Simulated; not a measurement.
**SrO: biaxial against axial strain**

This session takes SrO and sets out to map the energy over biaxial and axial strain.

Method: DFT PBEsol, scalar-relativistic, plane waves, PAW.

## Step 1: The system as given

It takes space group P6_3/mmc (No. 194, hexagonal). The conventional cell has a = 3.553 Å, b = 3.553 Å, c = 6.217 Å, α = 90.00°, β = 90.00°, γ = 120.00°. Around Sr (site symmetry -6m2) lie 6 O at 2.57 Å. O (site symmetry -3m) is surrounded by 6 Sr at 2.57 Å.

As a file:

```
CELL_PARAMETERS angstrom
3.55329 0.00000 0.00000
-1.77664 3.07724 0.00000
0.00000 0.00000 6.21730
ATOMIC_POSITIONS crystal
Sr 0.33333 0.66667 0.25000
Sr 0.66667 0.33333 0.75000
O 0.00000 0.00000 0.00000
O 0.00000 0.00000 0.50000
```

It goes back to an entry of the Materials Project, which need not be the stable form.

The cell is taken as given, not relaxed at this level.

## Step 2: Zero of energy

The reference gives a free energy of -8111.8935 eV, pressure -2.40 GPa, largest force 0.000 eV/Å and gap on the mesh 2.93 eV. It was computed beforehand with the settings of the runs below.

## Step 3: The scan: biaxial against axial strain

The cell is strained by p along both x and y and by q along z, with fractional coordinates fixed.

## Step 4: Point p = -0.030, q = -0.030

The input, input.yaml:

```yaml
crystal:
  lattice:
    - [3.4466894475, 0.0, 0.0]
    - [-1.7233447238, 2.9849206205, 0.0]
    - [0.0, 0.0, 6.0307848606]
  atoms:
    - { symbol: Sr, position: [0.3333333333, 0.6666666667, 0.25] }
    - { symbol: Sr, position: [0.6666666667, 0.3333333333, 0.75] }
    - { symbol: O, position: [0.0, 0.0, 0.0] }
    - { symbol: O, position: [0.0, 0.0, 0.5] }
basis:
  ecutwfc: 420
kpoints:
  mp_grid: { grid: [9, 9, 4] }
hamiltonian:
  xc: pbesol
scf:
  occupations: { method: gaussian, width: 0.05 }
output:
  forces: true
  stress: true
  eigenvalues: true
```

Started as:

```sh
$ dft run input.yaml --threads 1 --pin off --max-ram 1228MiB --backend cpu --events-out ev --progress --plain --runs-dir out
```

Log, shortened:

```text
Warning: RAYON_NUM_THREADS=1 ignored (pool sized by the plan → 1); use --threads N
[...]
Pseudopotentials: kind: paw
Pseudopotential: Sr, paw, valence charge 10, recommended cutoff 420 eV (normal), Sr.paw
Pseudopotential: O, paw, valence charge 6, recommended cutoff 420 eV (normal), O.paw
Functional definition: PBEsol
[...]
Crystal: 4 atoms, lattice volume = 62.045 Å³
Basis set: ecut = 420 eV, 1185 PW (Γ), exchange–correlation on 48×48×90 points (8 copies of the dense FFT grid, shifted against one another)
Bands: 20, of which v1, the nominal top of the filled ones, is band 16 counted from 1 (15 counted from 0)
Symmetry: 24 space group operations
Space group: P63/mmc (ITA 194), of the structure as read, at distance tolerance 4.0e-5 Å
k-points: 36 of 324
[...]
SCF iter   1: F=—  HF=-8111.850826 eV  |F-HF|=—  |Δ(HF+E_count)|=         —  Δρ=1.30e-2  dr2=9.42e-2  ethr=1.77e-3  ⟨swp⟩=9.0  Hψ=4829  notcnv=0
[...]
SCF iter   7: F=-8111.829552 eV  HF=-8111.829552 eV  |F-HF|=3.63e-10  |Δ(HF+E_count)|=   3.26e-9  Δρ=4.18e-6  dr2=6.41e-9  ethr=3.13e-10  ⟨swp⟩=6.2  Hψ=3549  notcnv=0
[...]
SCF converged after 7 iterations
Free energy (F): -8111.829552 eV
[...]
E sigma→0 (E₀):  -8111.829552 eV
Fermi energy:    10.944173 eV
[...]
--- Forces (eV/Å), atoms counted from 1 ---
  atom   1  Sr     0.00000000    -0.00000000     0.00000000
  atom   2  Sr    -0.00000000     0.00000000     0.00000000
  atom   3  O      0.00000000    -0.00000000    -0.00000000
  atom   4  O      0.00000000    -0.00000000     0.00000000
[...]
--- Stress (GPa, compression-positive) ---
        6.262727      -0.000000       0.000000
        0.000000       6.262727      -0.000000
        0.000000      -0.000000       7.181272
  P = ⅓ Tr σ = 6.5689 GPa (65.689 kbar)
--- Band table (eV; the first three rows and the last of 36) ---
  k-point 0: bands = ["-23.1183", "-22.9505", "-7.9336", "-6.2020", "-4.6868", "-4.6812", "-4.6812", "-4.6174", "-4.6174", "-3.0837", "6.4264", "8.2488", "8.2488", "8.4906", "8.4906", "9.4302", "12.9020", "14.5775", "14.5830", "15.7925"]
[...]
```

Wall time 3 s (1 thread of an x86-64 CPU, shared host); peak memory 0.38 GiB.

## Step 5: p = -0.030, q = 0.000

input.yaml: that of step 4 with these lines changed.

```diff
@@ -4,3 +4,3 @@
     - [-1.7233447238, 2.9849206205, 0.0]
-    - [0.0, 0.0, 6.0307848606]
+    - [0.0, 0.0, 6.21730398]
   atoms:
```

Started as:

```sh
$ dft run input.yaml --threads 1 --pin off --max-ram 1228MiB --backend cpu --events-out ev --progress --plain --runs-dir out
```

Log, shortened:

```text
Warning: RAYON_NUM_THREADS=1 ignored (pool sized by the plan → 1); use --threads N
[...]
[... 4 set-up lines as earlier in the session ...]
[...]
Crystal: 4 atoms, lattice volume = 63.964 Å³
Basis set: ecut = 420 eV, 1269 PW (Γ), exchange–correlation on 48×48×90 points (8 copies of the dense FFT grid, shifted against one another)
Bands: 20, of which v1, the nominal top of the filled ones, is band 16 counted from 1 (15 counted from 0)
[... 2 set-up lines as earlier in the session ...]
k-points: 36 of 324
[...]
SCF iter   1: F=—  HF=-8111.888440 eV  |F-HF|=—  |Δ(HF+E_count)|=         —  Δρ=1.30e-2  dr2=9.82e-2  ethr=1.77e-3  ⟨swp⟩=9.1  Hψ=4812  notcnv=0
[...]
SCF iter   7: F=-8111.866451 eV  HF=-8111.866451 eV  |F-HF|=7.46e-11  |Δ(HF+E_count)|=   5.94e-8  Δρ=3.19e-6  dr2=3.99e-9  ethr=3.13e-10  ⟨swp⟩=6.2  Hψ=3522  notcnv=0
[...]
SCF converged after 7 iterations
Free energy (F): -8111.866451 eV
[...]
E sigma→0 (E₀):  -8111.866451 eV
Fermi energy:    10.496456 eV
[...]
--- Forces (eV/Å), atoms counted from 1 ---
  atom   1  Sr     0.00000000    -0.00000000     0.00000000
  atom   2  Sr    -0.00000000     0.00000000     0.00000000
  atom   3  O     -0.00000000    -0.00000000     0.00000000
  atom   4  O     -0.00000000    -0.00000000     0.00000000
[...]
--- Stress (GPa, compression-positive) ---
        4.667882       0.000000       0.000000
        0.000000       4.667882       0.000000
        0.000000       0.000000      -0.910417
  P = ⅓ Tr σ = 2.8084 GPa (28.084 kbar)
--- Band table (eV; the first three rows and the last of 36) ---
  k-point 0: bands = ["-23.6090", "-23.4786", "-8.2039", "-6.5186", "-5.2308", "-5.1811", "-5.1811", "-5.1332", "-5.1332", "-3.5913", "6.1395", "8.0134", "8.0134", "8.2265", "8.2265", "8.9333", "12.3298", "14.0108", "14.1083", "15.3291"]
[...]
```

Wall time 3.1 s (1 thread of an x86-64 CPU, shared host); peak memory 0.38 GiB.

## Step 6: Point p = -0.030, q = 0.030

input.yaml: that of step 5 with these lines changed.

```diff
@@ -4,3 +4,3 @@
     - [-1.7233447238, 2.9849206205, 0.0]
-    - [0.0, 0.0, 6.21730398]
+    - [0.0, 0.0, 6.4038230994]
   atoms:
```

Started as:

```sh
$ dft run input.yaml --threads 1 --pin off --max-ram 1228MiB --backend cpu --events-out ev --progress --plain --runs-dir out
```

Log, shortened:

```text
Warning: RAYON_NUM_THREADS=1 ignored (pool sized by the plan → 1); use --threads N
[...]
[... 4 set-up lines as earlier in the session ...]
[...]
Crystal: 4 atoms, lattice volume = 65.883 Å³
Basis set: ecut = 420 eV, 1305 PW (Γ), exchange–correlation on 48×48×90 points (8 copies of the dense FFT grid, shifted against one another)
Bands: 20, of which v1, the nominal top of the filled ones, is band 16 counted from 1 (15 counted from 0)
[... 2 set-up lines as earlier in the session ...]
k-points: 36 of 324
[...]
SCF iter   1: F=—  HF=-8111.832151 eV  |F-HF|=—  |Δ(HF+E_count)|=         —  Δρ=1.28e-2  dr2=9.87e-2  ethr=1.77e-3  ⟨swp⟩=9.3  Hψ=4835  notcnv=0
[...]
SCF iter   7: F=-8111.810337 eV  HF=-8111.810337 eV  |F-HF|=7.64e-10  |Δ(HF+E_count)|=   4.15e-8  Δρ=3.08e-6  dr2=4.47e-9  ethr=3.13e-10  ⟨swp⟩=6.2  Hψ=3493  notcnv=0
[...]
SCF converged after 7 iterations
Free energy (F): -8111.810337 eV
[...]
E sigma→0 (E₀):  -8111.810337 eV
Fermi energy:    10.072829 eV
[...]
--- Forces (eV/Å), atoms counted from 1 ---
  atom   1  Sr    -0.00000000    -0.00000000     0.00000000
  atom   2  Sr     0.00000000     0.00000000     0.00000000
  atom   3  O     -0.00000000    -0.00000000     0.00000000
  atom   4  O     -0.00000000     0.00000000    -0.00000000
[...]
--- Stress (GPa, compression-positive) ---
        3.538672       0.000000       0.000000
        0.000000       3.538672       0.000000
        0.000000       0.000000      -8.337816
  P = ⅓ Tr σ = -0.4202 GPa (-4.202 kbar)
--- Band table (eV; the first three rows and the last of 36) ---
  k-point 0: bands = ["-24.0922", "-23.9913", "-8.4539", "-6.8065", "-5.7518", "-5.6725", "-5.6725", "-5.6368", "-5.6368", "-4.0822", "5.8650", "7.8022", "7.8022", "7.9923", "7.9923", "8.4821", "11.7459", "13.5356", "13.6222", "14.8777"]
[...]
```

Run time: 3.3 s. Hardware: 1 thread of an x86-64 CPU, shared host; peak memory 0.38 GiB.

## Step 7: At p = 0.000, q = -0.030

input.yaml: that of step 6 with these lines changed.

```diff
@@ -2,5 +2,5 @@
   lattice:
-    - [3.4466894475, 0.0, 0.0]
-    - [-1.7233447238, 2.9849206205, 0.0]
-    - [0.0, 0.0, 6.4038230994]
+    - [3.5532880902, 0.0, 0.0]
+    - [-1.7766440451, 3.0772377531, 0.0]
+    - [0.0, 0.0, 6.0307848606]
   atoms:
```

Started as:

```sh
$ dft run input.yaml --threads 1 --pin off --max-ram 1228MiB --backend cpu --events-out ev --progress --plain --runs-dir out
```

Log, shortened:

```text
Warning: RAYON_NUM_THREADS=1 ignored (pool sized by the plan → 1); use --threads N
[...]
[... 4 set-up lines as earlier in the session ...]
[...]
Crystal: 4 atoms, lattice volume = 65.942 Å³
Basis set: ecut = 420 eV, 1287 PW (Γ), exchange–correlation on 48×48×90 points (8 copies of the dense FFT grid, shifted against one another)
Bands: 20, of which v1, the nominal top of the filled ones, is band 16 counted from 1 (15 counted from 0)
[... 2 set-up lines as earlier in the session ...]
k-points: 36 of 324
[...]
SCF iter   1: F=—  HF=-8111.907687 eV  |F-HF|=—  |Δ(HF+E_count)|=         —  Δρ=1.29e-2  dr2=1.01e-1  ethr=1.77e-3  ⟨swp⟩=8.9  Hψ=4721  notcnv=0
[...]
SCF iter   7: F=-8111.885496 eV  HF=-8111.885496 eV  |F-HF|=2.51e-10  |Δ(HF+E_count)|=   3.92e-8  Δρ=3.81e-6  dr2=6.50e-9  ethr=3.13e-10  ⟨swp⟩=6.2  Hψ=3556  notcnv=0
[...]
SCF converged after 7 iterations
Free energy (F): -8111.885496 eV
[...]
E sigma→0 (E₀):  -8111.885496 eV
Fermi energy:    10.253373 eV
[...]
--- Forces (eV/Å), atoms counted from 1 ---
  atom   1  Sr     0.00000000    -0.00000000     0.00000000
  atom   2  Sr     0.00000000     0.00000000     0.00000000
  atom   3  O      0.00000000     0.00000000    -0.00000000
  atom   4  O      0.00000000     0.00000000     0.00000000
[...]
--- Stress (GPa, compression-positive) ---
       -1.319846       0.000000       0.000000
        0.000000      -1.319846       0.000000
        0.000000       0.000000       4.129069
  P = ⅓ Tr σ = 0.4965 GPa (4.965 kbar)
--- Band table (eV; the first three rows and the last of 36) ---
  k-point 0: bands = ["-23.9934", "-23.8511", "-8.3971", "-6.8287", "-5.6729", "-5.6729", "-5.6123", "-5.6019", "-5.6019", "-4.1767", "5.8240", "7.5206", "7.5206", "7.7935", "7.7935", "8.8067", "11.7500", "13.6847", "14.0047", "14.9299"]
[...]
```

It took 2.6 s on 1 thread of an x86-64 CPU, shared host; peak memory 0.38 GiB.

## Step 8: At p = 0.000, q = 0.030

input.yaml: that of step 7 with these lines changed.

```diff
@@ -4,3 +4,3 @@
     - [-1.7766440451, 3.0772377531, 0.0]
-    - [0.0, 0.0, 6.0307848606]
+    - [0.0, 0.0, 6.4038230994]
   atoms:
```

Started as:

```sh
$ dft run input.yaml --threads 1 --pin off --max-ram 1228MiB --backend cpu --events-out ev --progress --plain --runs-dir out
```

Log, shortened:

```text
[...]
SCF converged after 7 iterations
Free energy (F): -8111.817051 eV
[...]
E sigma→0 (E₀):  -8111.817051 eV
Fermi energy:    9.310084 eV
[...]
--- Forces (eV/Å), atoms counted from 1 ---
  atom   1  Sr    -0.00000000     0.00000000    -0.00000000
  atom   2  Sr     0.00000000    -0.00000000     0.00000000
  atom   3  O      0.00000000    -0.00000000    -0.00000000
  atom   4  O      0.00000000     0.00000000     0.00000000
[...]
--- Stress (GPa, compression-positive) ---
       -2.743712       0.000000      -0.000000
       -0.000000      -2.743712       0.000000
       -0.000000       0.000000      -9.120303
  P = ⅓ Tr σ = -4.8692 GPa (-48.692 kbar)
--- Band table (eV; the first three rows and the last of 36) ---
  k-point 0: bands = ["-24.9147", "-24.8289", "-8.9195", "-7.4018", "-6.6082", "-6.6045", "-6.6045", "-6.5641", "-6.5641", "-5.1018", "5.2870", "7.0877", "7.0877", "7.2976", "7.2976", "7.8724", "10.7478", "12.8128", "12.8811", "14.0663"]
[...]
```

Wall time 3.4 s (1 thread of an x86-64 CPU, shared host); peak memory 0.38 GiB.

## Step 9: At p = 0.030, q = -0.030

input.yaml: that of step 8 with these lines changed.

```diff
@@ -2,5 +2,5 @@
   lattice:
-    - [3.5532880902, 0.0, 0.0]
-    - [-1.7766440451, 3.0772377531, 0.0]
-    - [0.0, 0.0, 6.4038230994]
+    - [3.6598867329, 0.0, 0.0]
+    - [-1.8299433665, 3.1695548857, 0.0]
+    - [0.0, 0.0, 6.0307848606]
   atoms:
```

Started as:

```sh
$ dft run input.yaml --threads 1 --pin off --max-ram 1228MiB --backend cpu --events-out ev --progress --plain --runs-dir out
```

Log, shortened:

```text
Warning: RAYON_NUM_THREADS=1 ignored (pool sized by the plan → 1); use --threads N
[...]
[... 4 set-up lines as earlier in the session ...]
[...]
Crystal: 4 atoms, lattice volume = 69.958 Å³
Basis set: ecut = 420 eV, 1353 PW (Γ), exchange–correlation on 50×50×90 points (8 copies of the dense FFT grid, shifted against one another)
Bands: 20, of which v1, the nominal top of the filled ones, is band 16 counted from 1 (15 counted from 0)
[... 1 set-up line as earlier in the session ...]
Space group: P63/mmc (ITA 194), of the structure as read, at distance tolerance 4.1e-5 Å
k-points: 36 of 324
[...]
SCF iter   1: F=—  HF=-8111.797091 eV  |F-HF|=—  |Δ(HF+E_count)|=         —  Δρ=1.26e-2  dr2=1.03e-1  ethr=1.77e-3  ⟨swp⟩=8.9  Hψ=4725  notcnv=0
[...]
SCF iter   7: F=-8111.774721 eV  HF=-8111.774721 eV  |F-HF|=1.42e-9  |Δ(HF+E_count)|=   9.54e-8  Δρ=2.88e-6  dr2=3.76e-9  ethr=3.13e-10  ⟨swp⟩=6.4  Hψ=3592  notcnv=0
[...]
SCF converged after 7 iterations
Free energy (F): -8111.774721 eV
[...]
E sigma→0 (E₀):  -8111.774721 eV
Fermi energy:    9.475601 eV
[...]
--- Forces (eV/Å), atoms counted from 1 ---
  atom   1  Sr    -0.00000000     0.00000000     0.00000000
  atom   2  Sr     0.00000000    -0.00000000     0.00000000
  atom   3  O      0.00000000     0.00000000     0.00000000
  atom   4  O      0.00000000     0.00000000     0.00000000
[...]
--- Stress (GPa, compression-positive) ---
       -7.239763      -0.000000       0.000000
       -0.000000      -7.239763       0.000000
        0.000000       0.000000       2.216350
  P = ⅓ Tr σ = -4.0877 GPa (-40.877 kbar)
--- Band table (eV; the first three rows and the last of 36) ---
  k-point 0: bands = ["-24.8318", "-24.7109", "-8.8444", "-7.3872", "-6.5930", "-6.5930", "-6.5165", "-6.5165", "-6.4980", "-5.1640", "5.3021", "6.8694", "6.8694", "7.1731", "7.1731", "8.2619", "10.6893", "12.8432", "13.4921", "14.1281"]
[...]
```

It took 3.3 s on 1 thread of an x86-64 CPU, shared host; peak memory 0.38 GiB.

## Step 10: At p = 0.030, q = 0.000

input.yaml: that of step 9 with these lines changed.

```diff
@@ -4,3 +4,3 @@
     - [-1.8299433665, 3.1695548857, 0.0]
-    - [0.0, 0.0, 6.0307848606]
+    - [0.0, 0.0, 6.21730398]
   atoms:
```

Started as:

```sh
$ dft run input.yaml --threads 1 --pin off --max-ram 1228MiB --backend cpu --events-out ev --progress --plain --runs-dir out
```

Log, shortened:

```text
[...]
SCF converged after 7 iterations
Free energy (F): -8111.763665 eV
[...]
E sigma→0 (E₀):  -8111.763665 eV
Fermi energy:    9.010407 eV
[...]
--- Forces (eV/Å), atoms counted from 1 ---
  atom   1  Sr     0.00000000     0.00000000     0.00000000
  atom   2  Sr    -0.00000000    -0.00000000     0.00000000
  atom   3  O     -0.00000000    -0.00000000     0.00000000
  atom   4  O     -0.00000000     0.00000000     0.00000000
[...]
--- Stress (GPa, compression-positive) ---
       -7.581220       0.000000       0.000000
        0.000000      -7.581220       0.000000
        0.000000       0.000000      -3.761494
  P = ⅓ Tr σ = -6.3080 GPa (-63.080 kbar)
--- Band table (eV; the first three rows and the last of 36) ---
  k-point 0: bands = ["-25.2719", "-25.1777", "-9.1153", "-7.6730", "-7.0354", "-7.0354", "-6.9772", "-6.9772", "-6.9734", "-5.6038", "5.0373", "6.6482", "6.6482", "6.9114", "6.9114", "7.7780", "10.2428", "12.4526", "12.8744", "13.7143"]
[...]
```

Run time: 3.5 s. Hardware: 1 thread of an x86-64 CPU, shared host; peak memory 0.38 GiB.

## Step 11: At p = 0.030, q = 0.030

input.yaml: that of step 10 with these lines changed.

```diff
@@ -4,3 +4,3 @@
     - [-1.8299433665, 3.1695548857, 0.0]
-    - [0.0, 0.0, 6.21730398]
+    - [0.0, 0.0, 6.4038230994]
   atoms:
```

Started as:

```sh
$ dft run input.yaml --threads 1 --pin off --max-ram 1228MiB --backend cpu --events-out ev --progress --plain --runs-dir out
```

Log, shortened:

```text
[...]
SCF converged after 6 iterations
Free energy (F): -8111.675454 eV
[...]
E sigma→0 (E₀):  -8111.675454 eV
Fermi energy:    8.568712 eV
[...]
--- Forces (eV/Å), atoms counted from 1 ---
  atom   1  Sr     0.00000000    -0.00000000     0.00000000
  atom   2  Sr    -0.00000000     0.00000000     0.00000000
  atom   3  O      0.00000000    -0.00000000    -0.00000000
  atom   4  O      0.00000000    -0.00000000     0.00000000
[...]
--- Stress (GPa, compression-positive) ---
       -7.664299      -0.000000       0.000000
        0.000000      -7.664299       0.000000
        0.000000       0.000000      -9.223155
  P = ⅓ Tr σ = -8.1839 GPa (-81.839 kbar)
--- Band table (eV; the first three rows and the last of 36) ---
  k-point 0: bands = ["-25.7039", "-25.6307", "-9.3683", "-7.9343", "-7.4701", "-7.4701", "-7.4301", "-7.4260", "-7.4260", "-6.0247", "4.7854", "6.4480", "6.4480", "6.6784", "6.6784", "7.3387", "9.7987", "12.0510", "12.3307", "13.3119"]
[...]
```

It took 3.6 s on 1 thread of an x86-64 CPU, shared host; peak memory 0.39 GiB.

## Step 12: p = -0.030, q = -0.015

input.yaml: that of step 11 with these lines changed.

```diff
@@ -2,5 +2,5 @@
   lattice:
-    - [3.6598867329, 0.0, 0.0]
-    - [-1.8299433665, 3.1695548857, 0.0]
-    - [0.0, 0.0, 6.4038230994]
+    - [3.4466894475, 0.0, 0.0]
+    - [-1.7233447238, 2.9849206205, 0.0]
+    - [0.0, 0.0, 6.1240444203]
   atoms:
```

Started as:

```sh
$ dft run input.yaml --threads 1 --pin off --max-ram 1228MiB --backend cpu --events-out ev --progress --plain --runs-dir out
```

Log, shortened:

```text
[...]
SCF converged after 7 iterations
Free energy (F): -8111.859965 eV
[...]
E sigma→0 (E₀):  -8111.859965 eV
Fermi energy:    10.716793 eV
[...]
--- Forces (eV/Å), atoms counted from 1 ---
  atom   1  Sr    -0.00000000    -0.00000000     0.00000000
  atom   2  Sr     0.00000000     0.00000000    -0.00000000
  atom   3  O      0.00000000     0.00000000    -0.00000000
  atom   4  O      0.00000000     0.00000000     0.00000000
[...]
--- Stress (GPa, compression-positive) ---
        5.402310       0.000000       0.000000
        0.000000       5.402310       0.000000
        0.000000       0.000000       3.048996
  P = ⅓ Tr σ = 4.6179 GPa (46.179 kbar)
--- Band table (eV; the first three rows and the last of 36) ---
  k-point 0: bands = ["-23.3645", "-23.2165", "-8.0715", "-6.3640", "-4.9618", "-4.9322", "-4.9322", "-4.8769", "-4.8769", "-3.3396", "6.2812", "8.1277", "8.1277", "8.3548", "8.3548", "9.1752", "12.6178", "14.2816", "14.3471", "15.5592"]
[...]
```

It took 3.2 s on 1 thread of an x86-64 CPU, shared host; peak memory 0.38 GiB.

## Step 13: All points together

Energy above the undisturbed cell in meV/atom; points alike by symmetry are filled in, and a dash was not computed:

```
 p \ q  -0.030  -0.015  0.000  0.015  0.030
-0.030    16.0     8.4    6.8      –   20.8
-0.015       –       –      –      –      –
 0.000     2.0       –    0.0      –   19.1
 0.015       –       –      –      –      –
 0.030    29.7       –   32.5      –   54.5
```

Pressure in GPa:

| p \ q | -0.030 | -0.015 | 0.000 | 0.015 | 0.030 |
| --- | --- | --- | --- | --- | --- |
| -0.030 | 6.6 | 4.6 | 2.8 | – | -0.4 |
| -0.015 | – | – | – | – | – |
| 0.000 | 0.5 | – | -2.4 | – | -4.9 |
| 0.015 | – | – | – | – | – |
| 0.030 | -4.1 | – | -6.3 | – | -8.2 |

Gap on the mesh in eV:

```csv
p \ q,-0.030,-0.015,0.000,0.015,0.030
-0.030,3.03,3.08,3.13,–,3.18
-0.015,–,–,–,–,–
0.000,2.89,–,2.93,–,2.88
0.015,–,–,–,–,–
0.030,2.43,–,2.46,–,2.46
```

## Step 14: Summary of results

| quantity | value |
| --- | --- |
| highest point | 54.5 meV/atom at (p, q) = (0.030, 0.030) |
| lowest point away from the origin | 2.0 meV/atom at (0.000, -0.030) |

**Reading.** No computed point lies below the origin. At |p| = |q| = 0.030, points where p and q have the same sign cost 35.3 meV/atom on average, those of opposite sign 25.2: stretching in the plane is cheaper with a contraction along z. The gap on the mesh runs from 2.43 to 3.18 eV over the map.
